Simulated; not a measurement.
**Li: response to strain**

Li is deformed so: zz strain of +3 %. What stress and forces result, by LAPW, PAW and all-electron datasets made for the crystal?

Program: an electronic-structure code. Level of theory: DFT PBE, scalar-relativistic. These are calculated values, not measurements.

## Step 1: The starting structure

The structure is trigonal, space group R-3m (No. 166). Conventional cell: a = 3.101 Å, b = 3.101 Å, c = 22.765 Å, α = 90.00°, β = 90.00°, γ = 120.00°. Li (site symmetry -3m) has 12 Li at 3.10 Å as nearest neighbours. Around Li (site symmetry 3m) lie 12 Li at 3.09 to 3.10 Å.

Structure file:

```xyz
3
Lattice="1.5505 0.8952 7.5883 -1.5505 0.8952 7.5883 0.0000 -1.7904 7.5883" Properties=species:S:1:pos:R:3 pbc="T T T"
Li    0.0000    0.0000    0.0000
Li    0.0000    0.0000    5.0538
Li    0.0000    0.0000   17.7111
```

Atoms are numbered in the order of the input: Li1, Li2, Li3.

## Step 2: The deformed structure

Space group R-3m before, R-3m after.

## Step 3: LAPW, all electrons

File input.yaml:

```yaml
crystal:
  lattice:
    - [1.5504989657, 0.8951809952, 7.815949]
    - [-1.5504989657, 0.8951809952, 7.815949]
    - [0.0, -1.7903619905, 7.815949]
  atoms:
    - { symbol: Li, position: [0.0, 0.0, 0.0] }
    - { symbol: Li, position: [0.222, 0.222, 0.222] }
    - { symbol: Li, position: [0.778, 0.778, 0.778] }
kpoints:
  mp_grid: { grid: [12, 12, 12] }
  band_path:
    path:
      - [0.0, 0.0, 0.0]
      - [0.5, 0.5, 0.5]
      - [0.8245881883, 0.1754118117, 0.5]
      - [0.5, -0.1754118117, 0.1754118117]
      - [0.5, 0.0, 0.0]
      - [0.0, 0.0, 0.0]
      - [0.3377059058, -0.3377059058, 0.0]
      - [0.6622940942, 0.0, 0.3377059058]
      - [0.5, 0.0, 0.5]
    npoints: 5
scf:
  occupations: { method: fermi_dirac, width: 0.05 }
hamiltonian:
  xc: pbe
  pseudopotentials: { kind: all_electron, lapw: { basis_error: 0.001 } }
output:
  forces: true
  stress: true
  eigenvalues: true
```

The run is started by

```sh
> dft run input.yaml --threads 1 --pin off --max-ram 6144MiB --backend cpu --events-out ev --progress --plain --runs-dir out
```

Standard output (excerpt; [...] marks lines left out):

```text
LAPW: plane waves up to 4.055 Å⁻¹, error target 1.0e-3 eV per atom; small_component_spin mean_spin; Li in spheres of 1.550 Å, 3 of its electrons in bands, Dirac shells []
[...]
Pseudopotentials: kind: all_electron
Pseudopotential: Li, LAPW, valence charge 3, Koelling and Harmon's equation, gaussian nucleus
Functional definition: PBE
[...]
Crystal: 3 atoms, lattice volume = 65.090 Å³
Basis set: ecut = 62.646295023294776 eV, 65 PW (Γ), FFT grids on a1−a3, a2−a3, a3, exchange–correlation at level 2
Bands: 9, of which v1, the nominal top of the filled ones, is band 5 counted from 1 (4 counted from 0)
Symmetry: 12 space group operations
Space group: R-3m (ITA 166), of the structure as read, at distance tolerance 4.0e-5 Å
k-points: 189 of 1728
[...]
SCF iter   1: F=—  HF=-614.054960 eV  |F-HF|=—  |Δ(HF+E_count)|=         —  Δρ=1.68e-3  dr2=2.54e-3  ethr=2.86e-5  ⟨swp⟩=4.4  Hψ=14915  notcnv=0
[...]
SCF iter   6: F=-614.052558 eV  HF=-614.052558 eV  |F-HF|=5.50e-10  |Δ(HF+E_count)|=   9.75e-8  Δρ=1.03e-6  dr2=2.43e-9  ethr=3.45e-9  ⟨swp⟩=2.0  Hψ=5513  notcnv=0
[...]
NSCF: frozen V_eff on 41 k-points
SCF converged after 6 iterations
Free energy (F): -614.052558 eV
[...]
E sigma→0 (E₀):  -614.046149 eV
Entropy (-TS):   -0.012819 eV (-4.273 meV/atom)
Fermi energy:    0.676313 eV
[...]
--- Forces (eV/Å), atoms counted from 1 ---
  atom   1  Li     0.00000000     0.00000000     0.00000000
  atom   2  Li     0.00000000    -0.00000000     0.00790947
  atom   3  Li     0.00000000     0.00000000    -0.00790947
[...]
--- Stress (GPa, compression-positive) ---
       -0.566529      -0.000000       0.000000
        0.000000      -0.566529       0.000000
        0.000000       0.000000      -1.440818
  P = ⅓ Tr σ = -0.8580 GPa (-8.580 kbar)
--- Band table (eV; the first three rows and the last of 189) ---
  k-point 0: bands = ["-45.9281", "-45.9178", "-45.9137", "-2.7769", "-0.9360", "-0.9342", "5.7545", "5.7801", "13.2285"]
[...]
```

It took 5.1 s on 1 thread of Intel Xeon 6975P-C (Granite Rapids), shared host; peak memory 0.29 GiB.

In short: pressure -0.86 GPa; no gap; largest force 0.008 eV/Å.

## Step 4: PAW with frozen cores

File input.yaml:

```yaml
crystal:
  lattice:
    - [1.5504989657, 0.8951809952, 7.815949]
    - [-1.5504989657, 0.8951809952, 7.815949]
    - [0.0, -1.7903619905, 7.815949]
  atoms:
    - { symbol: Li, position: [0.0, 0.0, 0.0] }
    - { symbol: Li, position: [0.222, 0.222, 0.222] }
    - { symbol: Li, position: [0.778, 0.778, 0.778] }
kpoints:
  mp_grid: { grid: [12, 12, 12] }
scf:
  occupations: { method: fermi_dirac, width: 0.05 }
hamiltonian:
  xc: pbe
  pseudopotentials: { kind: paw }
output:
  forces: true
  stress: true
  eigenvalues: true
  efg: { contact_densities: true }
  write_density: true
  write_potential: true
  elf: true
  volumetric_format: npy
```

The run is started by

```sh
> dft run input.yaml --threads 1 --pin off --max-ram 6144MiB --backend cpu --events-out ev --progress --plain --runs-dir out
```

Standard output:

```text
basis.fft_grid_basis auto: the FFT boxes are laid along the combinations [[1, -1, 0], [0, 1, 0], [0, -1, 1]] of the cell's own vectors, 3.101, 8.018 and 3.101 Å long. The dense box has 24×54×24 points. Along the cell's own vectors, as sized, it would have 54×54×54, 5.06 times as many. Of the 12 symmetry operations that the crystal satisfies within crystal.symmetry.tolerance (time reversal apart; of a slab, those that keep its plane) the dense box along the cell's own vectors carries 12, and the one as laid loses 8 of those. basis.fft_grid_basis: typed keeps the cell's own vectors: state it where this run's energies or levels are differenced outside the engine with another run's, or held beside a run that keeps those vectors. Those combinations have planes normal to reciprocal vector 3, as the cell's own vectors have. Each planar average written beside output.write_density, output.write_potential has a row for each plane of the box: 24. The volumetric files lie along those combinations, not along the cell's own vectors: a cube or XSF file states them, and fields.json those of NumPy files.
Engine: dft
Pseudopotentials: kind: paw
Pseudopotential: Li, paw, valence charge 3, recommended cutoff 420 eV (normal)
Functional definition: PBE
  parameter kappa = 0.804
  parameter beta = 0.06672455060314922
  exchange = pbe_x(kappa = kappa, mu = beta*pi^2/3)
  correlation = pbe_c(beta = beta)
Crystal: 3 atoms, lattice volume = 65.090 Å³
Basis set: ecut = 420 eV, 1281 PW (Γ), FFT grids on a1−a2, a2, −a2+a3, exchange–correlation on 48×108×48 points (8 copies of the dense FFT grid, shifted against one another)
Bands: 9, of which v1, the nominal top of the filled ones, is band 5 counted from 1 (4 counted from 0)
Symmetry: 12 space group operations
Space group: R-3m (ITA 166), of the structure as read, at distance tolerance 4.0e-5 Å
k-points: 189 of 1728
Non-local potential: Li, projectors of the file, l = 0: 3, l = 1: 2, l = 2: 1
PAW form: soft (Blöchl's): semilocal exchange-correlation on the pseudo side does not see the compensation charge
PAW one-centre angular grid: Li, 110 points (default); XC on 64 Gauss nodes
Initial density: superposition of atomic densities (neutral atoms: chi_scale 0, normalization atom), corrected by the library's trained network
Initial wavefunctions: pseudopotential atomic-orbital guess
Functional: x = pbe(κ = 0.804, μ = 0.2195149727645171), c = pbe(β = 0.06672455060314922)
SCF iter   1: F=—  HF=-614.056450 eV  |F-HF|=—  |Δ(HF+E_count)|=         —  Δρ=1.75e-4  dr2=3.96e-5  ethr=1.77e-3  ⟨swp⟩=4.2  Hψ=9749  notcnv=0
preconditioner: auto → none  [metal: Δε(μ)=0.004 eV  Ē_g=5.142 eV  σ=0.050 eV  W_gap=0.02  n_scr=4 (ndim 8)  ℏωp=8.0 eV  f_vac=0.000  D(μ)=1.57/eV (n_scr^D=4)  sad-step TF]
SCF iter   2: F=—  HF=-614.056322 eV  |F-HF|=—  |Δ(HF+E_count)|=   1.28e-4  Δρ=1.11e-4  dr2=1.54e-5  ethr=4.40e-7  ⟨swp⟩=2.6  Hψ=4129  notcnv=0
SCF iter   3: F=—  HF=-614.056328 eV  |F-HF|=—  |Δ(HF+E_count)|=   6.37e-6  Δρ=1.60e-5  dr2=2.74e-7  ethr=1.71e-7  ⟨swp⟩=1.3  Hψ=1827  notcnv=0
SCF iter   4: F=—  HF=-614.056329 eV  |F-HF|=—  |Δ(HF+E_count)|=   1.51e-7  Δρ=1.44e-5  dr2=1.68e-6  ethr=3.04e-9  ⟨swp⟩=2.3  Hψ=2588  notcnv=0
iter 5 did not close the SCF: its close was put off for the readings that it lacked (scf_convergence_deferred on its scf_iter line)
SCF iter   5: F=-614.056328 eV  HF=-614.056328 eV  |F-HF|=3.52e-8  |Δ(HF+E_count)|=   2.31e-7  Δρ=4.60e-6  dr2=4.37e-8  ethr=3.04e-9  ⟨swp⟩=1.1  Hψ=1720  notcnv=0
SCF iter   6: F=-614.056328 eV  HF=-614.056328 eV  |F-HF|=3.59e-10  |Δ(HF+E_count)|=   4.87e-9  Δρ=4.63e-7  dr2=5.77e-10  ethr=4.85e-10  ⟨swp⟩=4.1  Hψ=6969  notcnv=0
SCF 1 converged in 6 iterations: F = -614.056328 eV  dr2 = 5.77e-10
SCF converged after 6 iterations
Free energy (F): -614.056328 eV
Harris-Foulkes:  -614.056328 eV  (|F-HF|=3.59e-10)
Internal energy: -614.043511 eV  (E = F + TS)
E sigma→0 (E₀):  -614.049920 eV
Entropy (-TS):   -0.012817 eV (-4.272 meV/atom)
Fermi energy:    0.783684 eV
--- Per-component energies (eV) ---
  E_band       = -276.481216
  E_kinetic    = 62.927364
  E_local      = -402.740914  (includes V_loc(G=0)·N_el)
  E_nonlocal   = -99.820975
  E_hartree    = 119.759072
  E_xc         = -29.881170
  E_vxc        = -38.453751  (∫ρ·V_xc dr)
  E_paw        = -63.008430  (= ΣΔE_a)
  E_vpaw       = -37.911163  (= ΣTr[D̂ρ^β])
  E_aug_tail   = 0.000056  (compensation charges beyond the density's cutoff)
  E_ewald      = -201.278514
  E_smearing   = -0.012817  (= −TS)
  E_closure    = -0.000000  (closes the sum)
  Σ components = -614.056328   (vs F -614.056328, Δ=0.00e0)
--- Forces (eV/Å), atoms counted from 1 ---
  atom   1  Li     0.00000000     0.00000000    -0.00000000
  atom   2  Li     0.00000000    -0.00000000     0.00787419
  atom   3  Li     0.00000000     0.00000000    -0.00787419
  max |Σ_I F_I| component: 1.73e-18 eV/Å
--- Stress (GPa, compression-positive) ---
       -0.574924       0.000000      -0.000000
        0.000000      -0.574924       0.000000
       -0.000000       0.000000      -1.450093
  P = ⅓ Tr σ = -0.8666 GPa (-8.666 kbar)
--- PAW observables at the nuclei: V_zz in 10²¹ V/m², potentials from the cell's mean, atoms counted from 1 ---
  atom   1  Li V_zz =    -0.007285   η = 0.0000   by run symmetry: allowed
            electrostatic potential = -161.042290 V   contact ρ = 94.715529 e/Å³
  atom   2  Li V_zz =    -0.005789   η = 0.0000   by run symmetry: allowed
            electrostatic potential = -161.052879 V   contact ρ = 94.717904 e/Å³
  atom   3  Li V_zz =    -0.005789   η = 0.0000   by run symmetry: allowed
            electrostatic potential = -161.052879 V   contact ρ = 94.717904 e/Å³
--- Band table (eV; the first three rows and the last of 189) ---
  k-point 0: bands = ["-45.8234", "-45.8131", "-45.8090", "-2.6711", "-0.8291", "-0.8272", "5.8617", "5.8874", "13.3312"]
  k-point 1: bands = ["-45.8225", "-45.8124", "-45.8084", "-2.5597", "-0.8094", "-0.6109", "5.7289", "6.1677", "12.0897"]
  k-point 2: bands = ["-45.8203", "-45.8107", "-45.8068", "-2.2253", "-0.5607", "-0.1565", "5.7011", "6.5966", "10.0254"]
  k-point 188: bands = ["-45.8224", "-45.8153", "-45.8077", "-2.2064", "-2.2017", "0.6834", "3.2831", "10.3239", "10.3656"]
```

Run time: 4.1 s. Hardware: 1 thread of Intel Xeon 6975P-C (Granite Rapids), shared host; peak memory 0.45 GiB.

This run gives: pressure -0.87 GPa; no gap; largest force 0.008 eV/Å.

The fields are shown in the conventional cell of this run's space group, carried over from its grid by interpolation.

Density in a lattice plane of the grid's cell (edges 3.10 and 23.45 Å, at 0.000 of the third edge), which holds Li.

Values in e/Å³, 12 rows by 6 columns:
```
0.05 0.05 0.05 0.05 0.05 0.05
0.05 0.05 0.05 0.05 0.05 0.05
0.16 0.06 0.05 0.05 0.05 0.06
0.05 0.05 0.05 0.06 0.05 0.05
0.05 0.05 0.05 0.05 0.05 0.05
0.05 0.05 0.05 0.05 0.05 0.05
0.05 0.05 0.05 0.05 0.05 0.05
0.05 0.05 0.05 0.06 0.05 0.05
0.16 0.06 0.05 0.05 0.05 0.06
0.05 0.05 0.05 0.05 0.05 0.05
0.05 0.05 0.05 0.05 0.05 0.05
9.47 1.16 0.05 0.05 0.05 1.16
```
Columns run along the first of these edges and rows up along the second, over one cell in 6 and 12 even steps from the bottom left corner. Atoms in the plane (fractional): Li at (0.00, 0.00), Li at (0.00, 0.22), Li at (0.00, 0.78).

ELF in the same plane.

Ten even steps from '0' (0.01) to '9' (1.00):
```
245654
641015
665456
502520
003630
654245
651015
665456
650004
666566
640005
665456
651015
654245
003630
502520
665456
651014
245654
951515
```
Columns run along the first of these edges and rows up along the second, over one cell in 6 and 20 even steps from the bottom left corner. Atoms in the plane (fractional): Li at (0.00, 0.00), Li at (0.00, 0.22), Li at (0.00, 0.78).

Both are smooth fields of the valence electrons: close to the nuclei they are not physical.

Outside the cores ELF peaks at 0.69 between the atoms, 2.2 Å from Li.

## Step 5: All-electron PAW on datasets made for the crystal

input.yaml, as its differences from that of step 4:

```diff
@@ -15,3 +15,3 @@
   xc: pbe
-  pseudopotentials: { kind: paw }
+  pseudopotentials: { kind: all_electron, datasets: crystal }
 output:
@@ -21,5 +21 @@
   efg: { contact_densities: true }
-  write_density: true
-  write_potential: true
-  elf: true
-  volumetric_format: npy
```

The run is started by

```sh
> dft run input.yaml --threads 1 --pin off --max-ram 6144MiB --backend cpu --events-out ev --progress --plain --runs-dir out
```

Standard output (excerpt; [...] marks lines left out):

```text
[...]
Pseudopotentials: kind: all_electron
Pseudopotential: Li, paw, valence charge 1, recommended cutoff 100 eV (normal), Koelling and Harmon's equation, gaussian nucleus
Functional definition: PBE
[...]
Crystal: 3 atoms, lattice volume = 65.090 Å³
Basis set: ecut = 100 eV, 157 PW (Γ), FFT grids on a1−a3, a2−a3, a3, exchange–correlation on 30×30×54 points (8 copies of the dense FFT grid, shifted against one another)
Bands: 6, of which v1, the nominal top of the filled ones, is band 2 counted from 1 (1 counted from 0)
Symmetry: 12 space group operations
Space group: R-3m (ITA 166), of the structure as read, at distance tolerance 4.0e-5 Å
k-points: 189 of 1728
[...]
SCF iter   1: F=—  HF=-614.027629 eV  |F-HF|=—  |Δ(HF+E_count)|=         —  Δρ=2.47e-3  dr2=5.24e-3  ethr=1.69e-4  ⟨swp⟩=6.1  Hψ=9101  notcnv=0
[...]
  atom   2  Li     0.00000000    -0.00000000     0.00781943
  atom   3  Li     0.00000000     0.00000000    -0.00781943
[...]
--- Stress (GPa, compression-positive) ---
       -0.570579       0.000000       0.000000
        0.000000      -0.570579       0.000000
        0.000000       0.000000      -1.445256
  P = ⅓ Tr σ = -0.8621 GPa (-8.621 kbar)
--- PAW observables at the nuclei: V_zz in 10²¹ V/m², potentials from the cell's mean, atoms counted from 1 ---
  atom   1  Li V_zz =    -0.006279   η = 0.0000   by run symmetry: allowed
            electrostatic potential = -161.045915 V   contact ρ = 94.720114 e/Å³
  atom   2  Li V_zz =    -0.005428   η = 0.0000   by run symmetry: allowed
            electrostatic potential = -161.056005 V   contact ρ = 94.722135 e/Å³
  atom   3  Li V_zz =    -0.005428   η = 0.0000   by run symmetry: allowed
            electrostatic potential = -161.056005 V   contact ρ = 94.722135 e/Å³
--- Band table (eV; the first three rows and the last of 189) ---
  k-point 0: bands = ["-2.7769", "-0.9361", "-0.9342", "5.7539"]
[...]
```

Wall time 3.4 s (1 thread of Intel Xeon 6975P-C (Granite Rapids), shared host); peak memory 0.34 GiB.

Read from it: pressure -0.86 GPa; largest force 0.008 eV/Å.

## Step 6: Stress and forces compared

Stress (GPa, compression positive):

| method | xx | yy | zz | yz | xz | xy |
| --- | --- | --- | --- | --- | --- | --- |
| LAPW | -0.57 | -0.57 | -1.44 | 0.00 | 0.00 | 0.00 |
| PAW | -0.57 | -0.57 | -1.45 | 0.00 | 0.00 | 0.00 |
| crystal datasets | -0.57 | -0.57 | -1.45 | 0.00 | 0.00 | 0.00 |

Forces (eV/Å):

```
atom  LAPW x  LAPW y  LAPW z  PAW x  PAW y   PAW z  crystal datasets x  crystal datasets y  crystal datasets z
 Li1   0.000   0.000   0.000  0.000  0.000   0.000               0.000               0.000               0.000
 Li2   0.000   0.000   0.008  0.000  0.000   0.008               0.000               0.000               0.008
 Li3   0.000   0.000  -0.008  0.000  0.000  -0.008               0.000               0.000              -0.008
```

```
          method  pressure (GPa)  largest force (eV/Å)  Vzz Li1 (10²¹ V/m²)  Vzz Li2 (10²¹ V/m²)  SCF cycles, all passes
            LAPW           -0.86                 0.008                    –                    –                       6
             PAW           -0.87                 0.008                -0.01                -0.01                       6
crystal datasets           -0.86                 0.008                -0.01                -0.01                       6
```

## Step 7: Summary of results

```
                                 quantity                                              value
                                 pressure  LAPW -0.86, PAW -0.87, crystal datasets -0.86 GPa
largest shear or deviatoric stress (LAPW)                                           0.58 GPa
```

What this shows: The largest part of the stress beyond the pressure is 0.58 GPa in size, in the zz component; the atoms are carried along and not relaxed. No run of the undeformed cell stands beside it, so the pressure holds what the given cell had before the change. PAW: stress within 0.01 GPa of LAPW. Crystal datasets: stress within 0.01 GPa of LAPW.
